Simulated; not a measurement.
**GaIF2: one molecule under many settings**

How do the results and run time of GaIF2 respond when the settings are drawn wide?

The runs use an electronic-structure code, Gaussian basis; the settings change from run to run.

### 1 The geometry

The geometry comes from an earlier relaxation with PBE0-D4 in a triple-zeta def2 set; it is a stationary point. I takes a core potential in def2 sets; no spin-orbit term is included.

SMILES `[F][Ga]([F])[I]`, 4 atoms, charge 0, spin multiplicity 1.

Atoms are counted from 1 here; the program's logs count them from 0.

Bond lengths: F1–Ga2 1.734 Å, Ga2–F3 1.734 Å, Ga2–I4 2.432 Å. Angles: F1–Ga2–F3 114.8°, F1–Ga2–I4 122.6°, F3–Ga2–I4 122.6°.

As a file:

```xyz
4
charge 0, multiplicity 1
F    -0.7438   -0.5002    1.5702
Ga    0.0757   -0.0878    0.0983
F     1.7167   -0.6407   -0.0004
I    -0.9930    1.1683   -1.6884
```

### 2 SVWN5/def2-TZVPP

The input, in.yaml:

```yaml
crystal:
  periodic: [false, false, false]
  atoms:
    - {symbol: F, position_ang: [-0.743787, -0.500159, 1.570179]}
    - {symbol: Ga, position_ang: [0.075745, -0.087809, 0.098315]}
    - {symbol: F, position_ang: [1.716675, -0.640667, -0.000425]}
    - {symbol: I, position_ang: [-0.993035, 1.168334, -1.688369]}
basis:
  gaussian: {orbitals: def2-TZVPP}
hamiltonian: {xc: {name: SVWN5}}
output: {forces: true}
```

On the command line:

```sh
> dft run in.yaml --threads 4 --pin off --events-out ev --progress --plain --max-ram 10444MiB
```

Log:

```text
Functional definition: SVWN5
  name "SVWN5"
  cite "Dirac, Proc. Camb. Phil. Soc. 26, 376 (1930) doi:10.1017/S0305004100016108"
  cite "Slater, Phys. Rev. 81, 385 (1951) doi:10.1103/PhysRev.81.385"
  cite "Vosko, Wilk & Nusair, Can. J. Phys. 58, 1200 (1980) doi:10.1139/p80-159"
  exchange = slater_x
  correlation = vwn5_c
1047 factors; their error is unknown
mean field evaluation 1: about -65786.4341 eV, gradient 6.5e1 eV
mean field evaluation 2: about -65735.8070 eV, gradient 1.9e2 eV
mean field evaluation 4: about -65791.6548 eV, gradient 1.1e1 eV
mean field evaluation 8: about -65791.8056 eV, gradient 9.7e-2 eV
mean field evaluation 16: about -65791.7874 eV, gradient 7.1e-5 eV
mean field -65791.78742052 eV, -2417.8035924289 hartree, gradient 1.8e-5 eV, S^2 0.000000; 0 other end points of the search recorded, 0 dependent functions left out
the calculation of the forces begins
reference -65791.78745156 eV, -2417.8035935697 hartree; 37, 37 occupied and 123, 123 virtual orbitals, 1047 factors
Total energy: -65791.78745156 eV, -2417.8035935697 hartree
Atom 0 at    -0.743787    -0.500159     1.570179 Å, force     0.103980     0.049301    -0.180661 eV/Å
Atom 1 at     0.075745    -0.087809     0.098315 Å, force    -0.031208     0.036911    -0.052192 eV/Å
Atom 2 at     1.716675    -0.640667    -0.000425 Å, force    -0.202934     0.066828     0.015254 eV/Å
Atom 3 at    -0.993035     1.168334    -1.688369 Å, force     0.130163    -0.153039     0.217599 eV/Å
Dipole moment:    -0.195993     0.230285    -0.327637 e Å
```

Run time: 0.8 s. Hardware: 4 threads of Arm Neoverse V2, shared host.

Largest force 0.296 eV/Å, dipole 2.14 D.

### 3 r2SCAN0/def2-mTZVP

This run has charge +1, multiplicity 2, coordinates scaled by 1.05, relativity set to none, high accuracy.

The input, in.yaml:

```yaml
crystal:
  periodic: [false, false, false]
  atoms:
    - {symbol: F, position_ang: [-0.780976, -0.525167, 1.648688]}
    - {symbol: Ga, position_ang: [0.079533, -0.092199, 0.103230]}
    - {symbol: F, position_ang: [1.802509, -0.672700, -0.000447]}
    - {symbol: I, position_ang: [-1.042687, 1.226750, -1.772787]}
basis:
  gaussian: {orbitals: def2-mTZVP}
total_charge: 1
magnetization: {spin_polarized: true, initial_magnetization: 1}
hamiltonian: {xc: {name: r2SCAN0}, pseudopotentials: {relativity: none}}
accuracy: high
output: {forces: true}
```

Same command.

Log, cut to the lines that bear on the results:

```text
Functional definition: r2SCAN0
  name "r2SCAN0"
  cite "Bursch, Neugebauer, Ehlert & Grimme, J. Chem. Phys. 156, 134105 (2022) doi:10.1063/5.0086040"
  cite "Furness, Kaplan, Ning, Perdew & Sun, J. Phys. Chem. Lett. 11, 8208 (2020) doi:10.1021/acs.jpclett.0c02405"
  cite "Furness, Kaplan, Ning, Perdew & Sun, J. Phys. Chem. Lett. 11, 9248 (2020) doi:10.1021/acs.jpclett.0c03077"
  parent r2scan
[...]
1959 factors; integrals over basis functions are off by at most 2.0e-8 eV
[...]
mean field -65903.61184132 eV, -2421.9130640960 hartree, gradient 6.8e-8 eV, S^2 0.754618; 1 other end points of the search recorded, 0 dependent functions left out
[...]
reference -65903.61184411 eV, -2421.9130641984 hartree; 37, 36 occupied and 73, 74 virtual orbitals, 1959 factors
Total energy: -65903.61184411 eV, -2421.9130641984 hartree
Atom 0 at    -0.780976    -0.525167     1.648688 Å, force     1.019927     0.958261    -2.751487 eV/Å
Atom 1 at     0.079533    -0.092199     0.103230 Å, force     1.887306    -2.217660     3.154980 eV/Å
Atom 2 at     1.802509    -0.672700    -0.000447 Å, force    -2.838461     1.178596    -0.288529 eV/Å
Atom 3 at    -1.042687     1.226750    -1.772787 Å, force    -0.068772     0.080803    -0.114964 eV/Å
Dipole moment:    -0.539965     0.634526    -0.902656 e Å
```

Wall time 24 s (4 threads of Arm Neoverse V2, shared host); peak memory 0.89 GiB.

Largest force 4.293 eV/Å, ⟨S²⟩ 0.755.

### 4 RPA/x2c-TZVPPall

Set apart from the defaults: unrestricted orbitals, the search for lower states set to light.

The input, in.yaml:

```yaml
crystal:
  periodic: [false, false, false]
  atoms:
    - {symbol: F, position_ang: [-0.743787, -0.500159, 1.570179]}
    - {symbol: Ga, position_ang: [0.075745, -0.087809, 0.098315]}
    - {symbol: F, position_ang: [1.716675, -0.640667, -0.000425]}
    - {symbol: I, position_ang: [-0.993035, 1.168334, -1.688369]}
basis:
  gaussian: {orbitals: x2c-TZVPPall}
magnetization: {spin_polarized: true, initial_magnetization: 0}
hamiltonian: {xc: {name: HSE06}}
correlation: {method: rpa}
scf: {lower_state_search: light}
```

Same command.

Log, cut to the lines that bear on the results:

```text
Functional definition: HSE06
  name "HSE06"
  cite "Heyd, Scuseria & Ernzerhof, J. Chem. Phys. 118, 8207 (2003) doi:10.1063/1.1564060"
  cite "Krukau, Vydrov, Izmaylov & Scuseria, J. Chem. Phys. 125, 224106 (2006) doi:10.1063/1.2404663"
  cite "Heyd & Scuseria, J. Chem. Phys. 120, 7274 (2004) doi:10.1063/1.1668634"
  cite "Ernzerhof & Perdew, J. Chem. Phys. 109, 3313 (1998) doi:10.1063/1.476928"
  cite "Perdew, Burke & Ernzerhof, Phys. Rev. Lett. 77, 3865 (1996) doi:10.1103/PhysRevLett.77.3865"
  parent pbe
[...]
  # The whole range is PBE's own exchange, as in plane waves. The composition of these papers is wPBEh.
[...]
1340 factors; integrals over basis functions are off by at most 7.5e-4 eV
63 factors; integrals over basis functions are off by at most 9.8e-7 eV
[...]
mean field -251949.54180000 eV, -9258.9748836167 hartree, gradient 5.3e-6 eV, S^2 0.000000; 0 other end points of the search recorded, 0 dependent functions left out
29 core orbitals not correlated: weight in the atoms' cores, before any rotation towards them, 1.000 or more for the frozen orbitals, at most 0.000 for the correlated occupied ones
reference -251822.57103985 eV, -9254.3087942453 hartree; 22, 22 occupied and 119, 119 virtual orbitals, 1340 factors
Total energy: -251865.45606331 eV, -9255.8847897888 hartree
Relativity: scalar
```

It took 7.5 s on 4 threads of Arm Neoverse V2, shared host; peak memory 0.77 GiB.

⟨S²⟩ 0.000.

### 5 PBE0-DH/ANO-RCC-VTZP

Options: high accuracy, the search for lower states set to light.

in.yaml, as its differences from that of step 4:

```diff
@@ -8,6 +8,6 @@
 basis:
-  gaussian: {orbitals: x2c-TZVPPall}
-magnetization: {spin_polarized: true, initial_magnetization: 0}
-hamiltonian: {xc: {name: HSE06}}
-correlation: {method: rpa}
+  gaussian: {orbitals: ANO-RCC-VTZP}
+hamiltonian: {xc: {name: PBE0-DH}}
+accuracy: high
 scf: {lower_state_search: light}
+output: {forces: true}
```

Same command.

Log, cut to the lines that bear on the results:

```text
Functional definition: PBE0-DH
  name "PBE0-DH"
  cite "Brémond & Adamo, J. Chem. Phys. 135, 024106 (2011) doi:10.1063/1.3604569"
  cite "Perdew, Burke & Ernzerhof, Phys. Rev. Lett. 77, 3865 (1996) doi:10.1103/PhysRevLett.77.3865"
[...]
2994 factors; integrals over basis functions are off by at most 4.7e-9 eV
[...]
mean field -251930.90835106 eV, -9258.2901169986 hartree, gradient 3.6e-8 eV, S^2 0.000000; 0 other end points of the search recorded, 0 dependent functions left out
29 core orbitals not correlated: weight in the atoms' cores, before any rotation towards them, 1.000 or more for the frozen orbitals, at most 0.000 for the correlated occupied ones
reference -251930.90835354 eV, -9258.2901170897 hartree; 22, 22 occupied and 120, 120 virtual orbitals, 2994 factors
second order -50.46660645 eV of doubles, -0.00000000 eV of singles
[...]
Total energy: -251937.21667935 eV, -9258.5219437871 hartree
Relativity: scalar
Atom 0 at    -0.743787    -0.500159     1.570179 Å, force     0.233007     0.110686    -0.405106 eV/Å
Atom 1 at     0.075745    -0.087809     0.098315 Å, force     0.113882    -0.133561     0.190353 eV/Å
Atom 2 at     1.716675    -0.640667    -0.000425 Å, force    -0.454975     0.149974     0.034060 eV/Å
Atom 3 at    -0.993035     1.168334    -1.688369 Å, force     0.108085    -0.127099     0.180693 eV/Å
Dipole moment:    -0.206337     0.242430    -0.344929 e Å
```

Wall time 2.4 min (4 threads of Arm Neoverse V2, shared host); peak memory 1.3 GiB.

Largest force 0.480 eV/Å, dipole 2.25 D.

### 6 SPW92/def2-SVP

This run has atoms shaken by 0.08 Å, the search for lower states set to light.

The input, in.yaml:

```yaml
crystal:
  periodic: [false, false, false]
  atoms:
    - {symbol: F, position_ang: [-0.708581, -0.617664, 1.465531]}
    - {symbol: Ga, position_ang: [-0.030836, -0.005354, 0.201043]}
    - {symbol: F, position_ang: [1.668877, -0.632507, 0.025596]}
    - {symbol: I, position_ang: [-1.074891, 1.155806, -1.658661]}
basis:
  gaussian: {orbitals: def2-SVP}
hamiltonian: {xc: {name: SPW92}}
scf: {lower_state_search: light}
```

Same command.

Log:

```text
Functional definition: SPW92
  name "SPW92"
  cite "Dirac, Proc. Camb. Phil. Soc. 26, 376 (1930) doi:10.1017/S0305004100016108"
  cite "Slater, Phys. Rev. 81, 385 (1951) doi:10.1103/PhysRev.81.385"
  cite "Perdew & Wang, Phys. Rev. B 45, 13244 (1992) doi:10.1103/PhysRevB.45.13244"
  exchange = slater_x
  correlation = pw_c
967 factors; their error is unknown
mean field evaluation 1: about -65771.5838 eV, gradient 5.7e1 eV
mean field evaluation 2: about -65724.2516 eV, gradient 1.8e2 eV
mean field evaluation 4: about -65776.0891 eV, gradient 1.2e1 eV
mean field evaluation 8: about -65776.3186 eV, gradient 9.3e-2 eV
mean field -65776.27551717 eV, -2417.2335404952 hartree, gradient 6.1e-5 eV, S^2 0.000000; 0 other end points of the search recorded, 0 dependent functions left out
reference -65776.27555014 eV, -2417.2335417066 hartree; 37, 37 occupied and 49, 49 virtual orbitals, 967 factors
Total energy: -65776.27555014 eV, -2417.2335417066 hartree
```

Run time: 0.35 s. Hardware: 4 threads of Arm Neoverse V2, shared host.

### 7 SPW92/def2-TZVPP

Set apart from the defaults: atoms shaken by 0.03 Å, high accuracy.

The input, in.yaml:

```yaml
crystal:
  periodic: [false, false, false]
  atoms:
    - {symbol: F, position_ang: [-0.788800, -0.489059, 1.570245]}
    - {symbol: Ga, position_ang: [0.035893, -0.162556, 0.110548]}
    - {symbol: F, position_ang: [1.717640, -0.691128, -0.043017]}
    - {symbol: I, position_ang: [-1.004087, 1.109529, -1.662677]}
basis:
  gaussian: {orbitals: def2-TZVPP}
hamiltonian: {xc: {name: SPW92}}
accuracy: high
```

Same command.

Log:

```text
Functional definition: SPW92
  name "SPW92"
  cite "Dirac, Proc. Camb. Phil. Soc. 26, 376 (1930) doi:10.1017/S0305004100016108"
  cite "Slater, Phys. Rev. 81, 385 (1951) doi:10.1103/PhysRev.81.385"
  cite "Perdew & Wang, Phys. Rev. B 45, 13244 (1992) doi:10.1103/PhysRevB.45.13244"
  exchange = slater_x
  correlation = pw_c
2589 factors; integrals over basis functions are off by at most 1.3e-8 eV
mean field evaluation 1: about -65785.6369 eV, gradient 6.5e1 eV
mean field evaluation 2: about -65735.1427 eV, gradient 1.9e2 eV
mean field evaluation 4: about -65790.8226 eV, gradient 1.2e1 eV
mean field evaluation 8: about -65791.0062 eV, gradient 7.1e-1 eV
mean field evaluation 16: about -65791.0037 eV, gradient 3.7e-5 eV
mean field -65791.00373059 eV, -2417.7747923551 hartree, gradient 4.1e-8 eV, S^2 0.000000; 0 other end points of the search recorded, 0 dependent functions left out
reference -65791.00373370 eV, -2417.7747924695 hartree; 37, 37 occupied and 123, 123 virtual orbitals, 2589 factors
Total energy: -65791.00373370 eV, -2417.7747924695 hartree
```

Run time: 2.9 s. Hardware: 4 threads of Arm Neoverse V2, shared host; peak memory 0.49 GiB.

### 8 B97M-V/def2-TZVP

This run has the search for lower states set to off.

The input, in.yaml:

```yaml
crystal:
  periodic: [false, false, false]
  atoms:
    - {symbol: F, position_ang: [-0.743787, -0.500159, 1.570179]}
    - {symbol: Ga, position_ang: [0.075745, -0.087809, 0.098315]}
    - {symbol: F, position_ang: [1.716675, -0.640667, -0.000425]}
    - {symbol: I, position_ang: [-0.993035, 1.168334, -1.688369]}
basis:
  gaussian: {orbitals: def2-TZVP}
hamiltonian: {xc: {name: B97M-V}}
scf: {lower_state_search: off}
```

The command is unchanged.

Log, cut to the lines that bear on the results:

```text
Functional definition: B97M-V
  name "B97M-V"
  cite "Mardirossian & Head-Gordon, J. Chem. Phys. 142, 074111 (2015) doi:10.1063/1.4907719"
  cite "Becke, J. Chem. Phys. 107, 8554 (1997) doi:10.1063/1.475007"
  cite "Vydrov & Van Voorhis, J. Chem. Phys. 133, 244103 (2010) doi:10.1063/1.3521275"
  # Of w^i u^j: cxij and so on, Table III.
[...]
  gx(w, u) = cx00 + cx01*u + cx02*u^2 + (cx10 + cx11*u)*w
  gss(w, u) = css00 + css02*u^2 + css10*w + (css32*w^3 + css42*w^4)*u^2
  gos(w, u) = cos00 + cos01*u + cos03*u^3 + cos10*w + cos32*w^3*u^2
[...]
      + integral(e_c_pw_mod_opposite_spin*gos(b97_w_opposite, b97_u_opposite)) + vv10(b, c)
[...]
1047 factors; their error is unknown
[...]
mean field -65906.49930365 eV, -2422.0191763792 hartree, gradient 4.6e-6 eV, S^2 0.000000; 0 other end points of the search recorded, 0 dependent functions left out
reference -65906.49935331 eV, -2422.0191782043 hartree; 37, 37 occupied and 123, 123 virtual orbitals, 1047 factors
Total energy: -65906.49935331 eV, -2422.0191782043 hartree
Checks for a lower state left out: stability, starts, cluster_reference, orbital_swaps, neighbouring_geometries, increment
```

Wall time 2.4 s (4 threads of Arm Neoverse V2, shared host).

### 9 B3LYP/def2-SVPD

This run has a grid of angular degree 47.

in.yaml, as its differences from that of step 8:

```diff
@@ -8,4 +8,3 @@
 basis:
-  gaussian: {orbitals: def2-TZVP}
-hamiltonian: {xc: {name: B97M-V}}
-scf: {lower_state_search: off}
+  gaussian: {orbitals: def2-SVPD, final_grid: {core_spheres: 20, valence_spheres: 16, degree: 47}}
+hamiltonian: {xc: {name: B3LYP}}
```

Same command.

Log, cut to the lines that bear on the results:

```text
Functional definition: B3LYP
  name "B3LYP"
  cite "Stephens, Devlin, Chabalowski & Frisch, J. Phys. Chem. 98, 11623 (1994) doi:10.1021/j100096a001"
  cite "Becke, Phys. Rev. A 38, 3098 (1988) doi:10.1103/PhysRevA.38.3098"
  cite "Lee, Yang & Parr, Phys. Rev. B 37, 785 (1988) doi:10.1103/PhysRevB.37.785"
  cite "Vosko, Wilk & Nusair, Can. J. Phys. 58, 1200 (1980) doi:10.1139/p80-159"
[...]
1245 factors; integrals over basis functions are off by at most 3.4e-4 eV
[...]
mean field -65909.54266075 eV, -2422.1310176899 hartree, gradient 2.5e-5 eV, S^2 0.000000; 0 other end points of the search recorded, 0 dependent functions left out
reference -65909.54293007 eV, -2422.1310275875 hartree; 37, 37 occupied and 82, 82 virtual orbitals, 1245 factors
Total energy: -65909.54293007 eV, -2422.1310275875 hartree
```

Run time: 2.4 s. Hardware: 4 threads of Arm Neoverse V2, shared host; peak memory 0.31 GiB.

### 10 B2GP-PLYP/def2-SVP

This run has charge +1, multiplicity 2.

in.yaml, as its differences from that of step 9:

```diff
@@ -8,3 +8,5 @@
 basis:
-  gaussian: {orbitals: def2-SVPD, final_grid: {core_spheres: 20, valence_spheres: 16, degree: 47}}
-hamiltonian: {xc: {name: B3LYP}}
+  gaussian: {orbitals: def2-SVP}
+total_charge: 1
+magnetization: {spin_polarized: true, initial_magnetization: 1}
+hamiltonian: {xc: {name: B2GP-PLYP}}
```

Launched as before.

Log, cut to the lines that bear on the results:

```text
Functional definition: B2GP-PLYP
  name "B2GP-PLYP"
  cite "Karton, Tarnopolsky, Lamère, Schatz & Martin, J. Phys. Chem. A 112, 12868 (2008) doi:10.1021/jp801805p"
  cite "Becke, Phys. Rev. A 38, 3098 (1988) doi:10.1103/PhysRevA.38.3098"
  cite "Lee, Yang & Parr, Phys. Rev. B 37, 785 (1988) doi:10.1103/PhysRevB.37.785"
[...]
907 factors; integrals over basis functions are off by at most 5.2e-4 eV
[...]
mean field -65858.11534112 eV, -2420.2410985522 hartree, gradient 1.9e-7 eV, S^2 0.754074; 2 other end points of the search recorded, 0 dependent functions left out
15 core orbitals not correlated: weight in the atoms' cores, before any rotation towards them, 1.000 or more for the frozen orbitals, at most 0.000 for the correlated occupied ones
reference -65858.11544257 eV, -2420.2411022805 hartree; 22, 21 occupied and 49, 50 virtual orbitals, 907 factors
second order -21.27377205 eV of doubles, -0.00000000 eV of singles
Total energy: -65865.77400051 eV, -2420.5225490936 hartree
```

Run time: 5.5 s. Hardware: 4 threads of Arm Neoverse V2, shared host; peak memory 0.4 GiB.

⟨S²⟩ 0.754.

### 11 The runs in one table

```tsv
level	charge	multiplicity	geometry	functions	energy (eV)	time
SVWN5/def2-TZVPP	0	1	relaxed	160	-65791.787	0.8 s
r2SCAN0/def2-mTZVP	1	2	scaled	110	-65903.612	24 s
RPA/x2c-TZVPPall	0	1	relaxed	170	-251865.456	7.5 s
PBE0-DH/ANO-RCC-VTZP	0	1	relaxed	171	-251937.217	2.4 min
SPW92/def2-SVP	0	1	shaken	86	-65776.276	0.35 s
SPW92/def2-TZVPP	0	1	shaken	160	-65791.004	2.9 s
B97M-V/def2-TZVP	0	1	relaxed	160	-65906.499	2.4 s
B3LYP/def2-SVPD	0	1	relaxed	119	-65909.543	2.4 s
B2GP-PLYP/def2-SVP	1	2	relaxed	86	-65865.774	5.5 s
```

### 12 Summary of results

```
                                         quantity                          value
                                             runs                              9
                                         quickest         SPW92/def2-SVP, 0.35 s
                                          slowest  PBE0-DH/ANO-RCC-VTZP, 2.4 min
spread of total energies, same state and geometry                    186145.4 eV
                  dipole, same state and geometry                 2.14 to 2.25 D
```

PBE0-DH/ANO-RCC-VTZP took 404 times as long as SPW92/def2-SVP. The jobs differ in tasks and options as well as level. The totals spread over 186145 eV; they can't be compared across methods or bases. Some of these runs are scalar-relativistic and others not, which shifts the totals of all-electron atoms past neon by eV; core potentials, where a basis has them, take the core out of the total altogether. At the PBE0-D4/def2-TZVP geometry and in the same state, runs without warnings or point charges leave forces up to 0.48 eV/Å (PBE0-DH/ANO-RCC-VTZP).
